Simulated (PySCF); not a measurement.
# H2Se (SMILES [SeH2]): B3LYP/def2-TZVPPD

What is the vertical ionisation energy of H2Se at B3LYP/def2-TZVPPD? Input form: a Python script.

The results are computed with PySCF 2.14.0.

1 further run of the same task is left out (set aside as unsound or not needed).

**The experiment to reproduce.**

NIST CCCBDB quotes, for the gas: dipole moment 0.63 D.

The runs below are set against these values where they give the same quantity.

### 1 Starting point

H2Se: 3 atoms, total charge 0, spin state singlet. SMILES: `[SeH2]`. Geometry: relaxed at PBE0-D4/def2-TZVP.

Bond lengths: Se1–H2 1.467 Å, Se1–H3 1.467 Å. Angles: H2–Se1–H3 91.2°.

### 2 A single-point energy at B3LYP/def2-TZVPPD

File job.py:

```python
from pyscf import gto, dft

mol = gto.M(
    atom='''
Se   0.560660  -0.274700   0.280190
H    0.045430   1.091880   0.143880
H   -0.606090  -0.817190  -0.424060
''',
    basis='def2-tzvppd',
    verbose=3,
    max_memory=1860,
)

calc0 = dft.RKS(mol)
calc0.xc = 'b3lyp'
calc0.conv_tol = 1e-10
calc0.grids.level = 5
calc0.kernel()
if not calc0.converged:
    calc0 = calc0.newton().run(calc0.mo_coeff, calc0.mo_occ)

e_final = calc0.e_tot
print(f'total energy: {e_final:.8f} hartree')
```

The run is started by

```console
$ OMP_NUM_THREADS=1 python job.py
```

The program printed:

```text
converged SCF energy = -2402.79101864943
total energy: -2402.79101865 hartree
```

Run time: 6.6 s. Hardware: 1 thread of Arm Neoverse V1, shared host; peak memory 0.42 GiB.

### 3 The doublet cation, same level

File run.py:

```python
from pyscf import gto, dft

mol = gto.M(
    atom='''
Se     0.560660    -0.274700     0.280190
H      0.045430     1.091880     0.143880
H     -0.606090    -0.817190    -0.424060
''',
    verbose=3,
    spin=1,
    max_memory=1860,
    basis='def2-tzvppd',
    charge=1,
)

ks = dft.UKS(mol)
ks.xc = 'b3lyp'
ks.conv_tol = 1e-10
ks.grids.level = 5
ks.kernel()
if not ks.converged:
    ks = ks.newton().run(ks.mo_coeff, ks.mo_occ)

etot = ks.e_tot
print('E(%s) = %.9f' % ('B3LYP', etot))
```

The run is started by

```console
$ OMP_NUM_THREADS=1 python run.py
```

The program printed:

```text
WARN: HOMO -0.271717163189627 >= LUMO -0.271717163189626

converged SCF energy = -2402.42798258686  <S^2> = 0.7532159  2S+1 = 2.0032133
E(B3LYP) = -2402.427982587
```

Run time: 12 s. Hardware: 1 thread of Arm Neoverse V1, shared host; peak memory 0.44 GiB.

### 4 What came out

At B3LYP/def2-TZVPPD:

| quantity | value |
| --- | --- |
| singlet H2Se: total energy | -2402.79102 Eh |
| singlet H2Se: dipole moment | 0.66 D |
| singlet H2Se: HOMO energy | -6.91 eV |
| singlet H2Se: LUMO energy | -0.48 eV |
| singlet H2Se: HOMO–LUMO gap | 6.44 eV |
| doublet cation: total energy | -2402.42798 Eh |
| doublet cation: HOMO energy (highest over α and β) | -16.52 eV |
| doublet cation: LUMO energy (lowest over α and β) | -12.90 eV |
| doublet cation: ⟨S²⟩ | 0.753 |
| vertical ionisation energy (to the doublet cation) | 9.879 eV |

What this shows: The vertical ionisation energy comes to 9.88 eV (228 kcal/mol). The negative HOMO energy of the first species, 6.91 eV, lies 2.97 eV below that difference. At B3LYP/def2-TZVPPD: The measured dipole moment is 0.63 D (NIST CCCBDB); the computed value is 0.03 D (5 %) too high.
